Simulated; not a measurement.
# TlFeCuSe2: a relaxation, part 2 of 2

The task: find the equilibrium cell of TlFeCuSe2.

DFT PBE+D3(BJ), scalar-relativistic, plane waves, PAW.

## (4) The relaxation

File input.yaml:

```yaml
crystal:
  lattice:
    - [-1.9327380128, 1.9327380128, 6.9600331872]
    - [1.9327380128, -1.9327380128, 6.9600331872]
    - [1.9327380128, 1.9327380128, -6.9600331872]
  atoms:
    - { symbol: Tl, position: [0.0, 0.0, 0.0] }
    - { symbol: Fe, position: [0.75, 0.25, 0.5], spin: 3.24 }
    - { symbol: Cu, position: [0.25, 0.75, 0.5], spin: 0.17 }
    - { symbol: Se, position: [0.6411343748, 0.6411343748, 0.0], spin: 0.13 }
    - { symbol: Se, position: [0.3588656252, 0.3588656252, 0.0], spin: 0.13 }
basis:
  ecutwfc: 420
kpoints:
  mp_grid: { grid: [14, 14, 14] }
hamiltonian:
  xc: pbe
  dispersion: d3bj
scf:
  occupations: { method: gaussian, width: 0.1 }
output:
  forces: true
  stress: true
  eigenvalues: true
  populations: true
magnetization:
  spin_polarized: true
relax:
  adjacent_minimum: "off"
  f_tol: 0.005
  max_steps: 80
  cell: { stress_tol: 0.05 }
```

Run with:

```bash
dft run input.yaml --threads 1 --pin off --max-ram 2560MiB --backend cpu --events-out ev --progress --plain --runs-dir out
```

What it wrote:

```text
Warning: RAYON_NUM_THREADS=1 ignored (pool sized by the plan → 1); use --threads N
basis.fft_grid_basis auto: the FFT boxes are laid along the combinations [[1, 0, 1], [0, 1, 1], [0, 0, 1]] of the cell's own vectors, 3.865, 3.865 and 7.478 Å long. The dense box has 27×27×50 points. Along the cell's own vectors, as sized, it would have 50×50×50, 3.43 times as many. Of the 8 symmetry operations that the crystal satisfies within crystal.symmetry.tolerance (time reversal apart; of a slab, those that keep its plane) the dense box along the cell's own vectors carries 8, and the one as laid loses 6 of those. basis.fft_grid_basis: typed keeps the cell's own vectors: state it where this run's energies or levels are differenced outside the engine with another run's, or held beside a run that keeps those vectors.
Engine: dft, x86_64-unknown-linux-gnu
Pseudopotentials: kind: paw
Pseudopotential: Tl, paw, valence charge 13, recommended cutoff 420 eV (normal), Tl.paw
Pseudopotential: Fe, paw, valence charge 16, recommended cutoff 420 eV (normal), Fe.paw
Pseudopotential: Cu, paw, valence charge 19, recommended cutoff 420 eV (normal), Cu.paw
Pseudopotential: Se, paw, valence charge 16, recommended cutoff 420 eV (normal), Se.paw
Functional definition: PBE
  parameter kappa = 0.804
  parameter beta = 0.06672455060314922
  exchange = pbe_x(kappa = kappa, mu = beta*pi^2/3)
  correlation = pbe_c(beta = beta)
Crystal: 5 atoms, lattice volume = 103.996 Å³
Basis set: ecut = 420 eV, 2075 PW (Γ), FFT grids on a1+a3, a2+a3, a3, exchange–correlation on 54×54×100 points (8 copies of the dense FFT grid, shifted against one another)
Bands: 51, of which v1, the nominal top of the filled ones, is band 40 counted from 1 (39 counted from 0)
Symmetry: 8 space group operations
Space group: I-4m2 (ITA 119), of the structure as read, at distance tolerance 4.7e-5 Å
Magnetic group: BNS 119.315 (UNI 975), of the structure as read, at distance tolerance 4.7e-5 Å
k-points: 244 of 2744 (time reversal used)
Non-local potential: Tl, projectors of the file, l = 0: 2, l = 1: 2, l = 2: 2, l = 3: 1
Non-local potential: Fe, projectors of the file, l = 0: 3, l = 1: 2, l = 2: 3, l = 3: 1
Non-local potential: Cu, projectors of the file, l = 0: 3, l = 1: 2, l = 2: 3, l = 3: 1
Non-local potential: Se, projectors of the file, l = 0: 2, l = 1: 2, l = 2: 3, l = 3: 1
PAW form: soft (Blöchl's): semilocal exchange-correlation on the pseudo side does not see the compensation charge
PAW one-centre angular grid: Tl, 590 points (default); XC on 64 Gauss nodes
PAW one-centre angular grid: Fe, 590 points (default); XC on 64 Gauss nodes
PAW one-centre angular grid: Cu, 590 points (default); XC on 64 Gauss nodes
PAW one-centre angular grid: Se, 590 points (default); XC on 64 Gauss nodes
Initial density: superposition of atomic densities (chi_scale 0.1, normalization cell, long waves kept (reshape's long-wave potential 0.16 eV rms))
Starting moments: Σ|m| = 3.67 μB on 4 of 5 sites
Initial wavefunctions: pseudopotential atomic-orbital guess
Functional: x = pbe(κ = 0.804, μ = 0.2195149727645171), c = pbe(β = 0.06672455060314922)
SCF iter   1: F=—  HF=-33490.478684 eV  |F-HF|=—  |Δ(HF+E_count)|=         —  Δρ=4.54e-2 (↑3.66e-2 ↓4.54e-2)  dr2=7.79e0  dr2_m=6.84e-2  M=3.310 μB ∫|m|=3.368 μB  β_m=0.30  ethr=3.10e-3  ⟨swp⟩=6.4  Hψ=85747  notcnv=0  defer=210
Mixer restart at iter 1: flushing history
preconditioner: auto → Kerker (q_TF=auto, 2.612 Å⁻¹)  [metal: Δε(μ)=0.001 eV  Ē_g=10.641 eV  σ=0.100 eV  W_gap=0.00  n_scr=32 (ndim 8)  ℏωp=24.2 eV  f_vac=0.000  D(μ)=3.99/eV (n_scr^D=32)]
spin=Collinear: Kerker preconditioning applied to the charge; magnetization (m = ρ↑ − ρ↓) channel mixes plain (no charge-response kernel on spin).
SCF iter   2: F=—  HF=-33490.678539 eV  |F-HF|=—  |Δ(HF+E_count)|=   2.00e-1  Δρ=1.80e-2 (↑1.80e-2 ↓1.71e-2)  dr2=1.74e0  dr2_m=2.61e-2  M=3.428 μB ∫|m|=3.474 μB  β_m=0.33  ethr=3.10e-3  ⟨swp⟩=2.5  Hψ=38665  notcnv=0  defer=2046
SCF iter   3: F=—  HF=-33490.600113 eV  |F-HF|=—  |Δ(HF+E_count)|=   7.84e-2  Δρ=1.90e-2 (↑1.14e-2 ↓1.90e-2)  dr2=1.41e0  dr2_m=2.94e-2  M=3.423 μB ∫|m|=3.481 μB  β_m=0.41  ethr=2.17e-3  ⟨swp⟩=2.0  Hψ=35103  notcnv=0  defer=1982
SCF iter   4: F=—  HF=-33490.712103 eV  |F-HF|=—  |Δ(HF+E_count)|=   1.12e-1  Δρ=5.90e-3 (↑4.72e-3 ↓5.90e-3)  dr2=1.21e-1  dr2_m=8.38e-3  M=3.494 μB ∫|m|=3.571 μB  β_m=0.51  ethr=1.76e-3  ⟨swp⟩=2.2  Hψ=37409  notcnv=0  defer=1971
SCF iter   5: F=—  HF=-33490.759572 eV  |F-HF|=—  |Δ(HF+E_count)|=         —  Δρ=4.77e-3 (↑4.19e-3 ↓4.77e-3)  dr2=4.27e-2  dr2_m=3.32e-3  M=3.611 μB ∫|m|=3.695 μB  β_m=0.51  ethr=1.52e-4  ⟨swp⟩=2.9  Hψ=45477  notcnv=0  defer=1930
Mixer restart at iter 5: flushing history
SCF iter   6: F=—  HF=-33490.789854 eV  |F-HF|=—  |Δ(HF+E_count)|=   3.03e-2  Δρ=3.12e-3 (↑3.02e-3 ↓3.12e-3)  dr2=1.61e-2  dr2_m=5.85e-3  M=3.659 μB ∫|m|=3.743 μB  β_m=0.76  ethr=5.33e-5  ⟨swp⟩=2.0  Hψ=45370  notcnv=0  defer=1930
SCF iter   7: F=—  HF=-33490.804676 eV  |F-HF|=—  |Δ(HF+E_count)|=   1.48e-2  Δρ=4.98e-3 (↑2.53e-3 ↓4.98e-3)  dr2=3.65e-2  dr2_m=5.94e-3  M=3.730 μB ∫|m|=3.815 μB  β_m=0.62  ethr=2.02e-5  ⟨swp⟩=2.0  Hψ=31562  notcnv=0  defer=1930
SCF iter   8: F=—  HF=-33490.808118 eV  |F-HF|=—  |Δ(HF+E_count)|=   3.44e-3  Δρ=3.70e-3 (↑2.43e-3 ↓3.70e-3)  dr2=2.60e-2  dr2_m=4.43e-4  M=3.747 μB ∫|m|=3.836 μB  β_m=0.69  ethr=2.02e-5  ⟨swp⟩=2.0  Hψ=49622  notcnv=0  defer=1956
[... 2 lines left out ...]
SCF iter  11: F=—  HF=-33490.804425 eV  |F-HF|=—  |Δ(HF+E_count)|=   3.38e-4  Δρ=4.47e-4 (↑1.28e-4 ↓4.47e-4)  dr2=1.84e-4  dr2_m=6.39e-5  M=3.732 μB ∫|m|=3.821 μB  β_m=0.89  ethr=1.30e-6  ⟨swp⟩=2.0  Hψ=34687  notcnv=0  defer=1931
SCF iter  12: F=—  HF=-33490.804488 eV  |F-HF|=—  |Δ(HF+E_count)|=   6.34e-5  Δρ=8.05e-5 (↑6.11e-5 ↓8.05e-5)  dr2=2.37e-5  dr2_m=2.41e-7  M=3.730 μB ∫|m|=3.819 μB  β_m=0.91  ethr=2.30e-7  ⟨swp⟩=2.1  Hψ=41640  notcnv=0  defer=1928
SCF iter  13: F=—  HF=-33490.804495 eV  |F-HF|=—  |Δ(HF+E_count)|=   6.86e-6  Δρ=4.29e-5 (↑3.42e-5 ↓4.29e-5)  dr2=5.73e-6  dr2_m=3.25e-8  M=3.728 μB ∫|m|=3.817 μB  β_m=0.95  ethr=2.96e-8  ⟨swp⟩=2.9  Hψ=46837  notcnv=0  defer=1928
SCF iter  14: F=—  HF=-33490.804496 eV  |F-HF|=—  |Δ(HF+E_count)|=   4.19e-7  Δρ=2.46e-5 (↑1.74e-5 ↓2.46e-5)  dr2=1.64e-6  dr2_m=1.51e-7  M=3.729 μB ∫|m|=3.817 μB  β_m=0.80  ethr=7.16e-9  ⟨swp⟩=2.0  Hψ=38418  notcnv=0  defer=1928
SCF iter  15: F=—  HF=-33490.804495 eV  |F-HF|=—  |Δ(HF+E_count)|=   6.90e-7  Δρ=2.27e-5 (↑7.59e-6 ↓2.27e-5)  dr2=8.98e-7  dr2_m=8.47e-8  M=3.729 μB ∫|m|=3.817 μB  β_m=0.86  ethr=2.05e-9  ⟨swp⟩=2.0  Hψ=40554  notcnv=0  defer=1928
SCF iter  16: F=—  HF=-33490.804495 eV  |F-HF|=—  |Δ(HF+E_count)|=   1.33e-7  Δρ=5.40e-6 (↑3.48e-6 ↓5.40e-6)  dr2=1.79e-7  dr2_m=1.31e-9  M=3.729 μB ∫|m|=3.817 μB  β_m=0.93  ethr=1.12e-9  ⟨swp⟩=2.0  Hψ=30834  notcnv=0  defer=1928
SCF iter  17: F=-33490.804495 eV  HF=-33490.804495 eV  |F-HF|=3.21e-8  |Δ(HF+E_count)|=   4.69e-9  Δρ=6.33e-6 (↑1.43e-6 ↓6.33e-6)  dr2=4.71e-8  dr2_m=9.95e-9  M=3.729 μB ∫|m|=3.817 μB  ethr=1.25e-10  ⟨swp⟩=8.7  Hψ=102539  notcnv=0
SCF 1 converged in 17 iterations: F = -33490.804495 eV  dr2 = 4.71e-8
relax step   1: F+E_penalty+E_count = -33490.80449495 eV  Δ(F+E_penalty+E_count) = +0.000e0 eV  max|allowed force component| = 1.351e-2 eV/Å  Δτ_max = 0.0000 Å  P = +0.109 GPa  Ω = 103.996 Å³  (17 SCF iters, dr2 threshold 1.00e-7 eV, accepted)
Crystal: 5 atoms, lattice volume = 104.154 Å³
Basis set: ecut = 420 eV, 2083 PW (Γ), FFT grids on a1+a3, a2+a3, a3, exchange–correlation on 54×54×100 points (8 copies of the dense FFT grid, shifted against one another)
Initial density: handed on by an earlier stage of this run
Starting moments: Σ|m| = 3.67 μB on 4 of 5 sites; this step starts from the density that it was given
Initial wavefunctions: those handed on with the density
iter 1 solved again at ethr=3.23e-8 eV; its pass at ethr=3.10e-3 eV (dr2=2.59e-5 eV) is discarded
SCF iter   1: F=—  HF=-33490.804606 eV  |F-HF|=—  |Δ(HF+E_count)|=         —  Δρ=1.08e-4 (↑1.08e-4 ↓1.04e-4)  dr2=2.42e-5  dr2_m=4.74e-6  M=3.731 μB ∫|m|=3.820 μB  β_m=0.65  ethr=3.23e-8  ⟨swp⟩=3.0  Hψ=120682  notcnv=0
preconditioner: auto → Kerker (q_TF=auto, 2.229 Å⁻¹)  [metal: Δε(μ)=0.002 eV  Ē_g=10.504 eV  σ=0.100 eV  W_gap=0.01  n_scr=20 (ndim 8)  ℏωp=24.1 eV  f_vac=0.005  D(μ)=3.82/eV (n_scr^D=32)]
spin=Collinear: Kerker preconditioning applied to the charge; magnetization (m = ρ↑ − ρ↓) channel mixes plain (no charge-response kernel on spin).
SCF iter   2: F=—  HF=-33490.804610 eV  |F-HF|=—  |Δ(HF+E_count)|=   3.64e-6  Δρ=1.15e-4 (↑7.32e-5 ↓1.15e-4)  dr2=2.48e-5  dr2_m=1.09e-6  M=3.731 μB ∫|m|=3.820 μB  β_m=0.41  ethr=3.03e-8  ⟨swp⟩=2.2  Hψ=43994  notcnv=0
```

It took 6.2 min on 1 thread of Intel Xeon 6975P-C (Granite Rapids), shared host.

Time ran out before the run ended; nothing from it is used below.

## (5) Results

The summary covers parts 1 to 2.

| quantity | value |
| --- | --- |
| probe | converged |
| prerelax | converged |
| relax | timeout |
| probe: pressure, largest force, gap | 1.8 GPa, 0.73 eV/Å, none (metal) |

What this shows: The runs treat Tl without spin-orbit coupling. Near these geometries the D3 coefficients change with coordination, as the log warns; steps in energy, slope or pressure can stem from that. With one magnetic atom in the cell only ferromagnetic order fits, and no U was applied, so an antiferromagnetic state was not tested. Without a U such compounds often come out metallic though many are antiferromagnetic insulators.
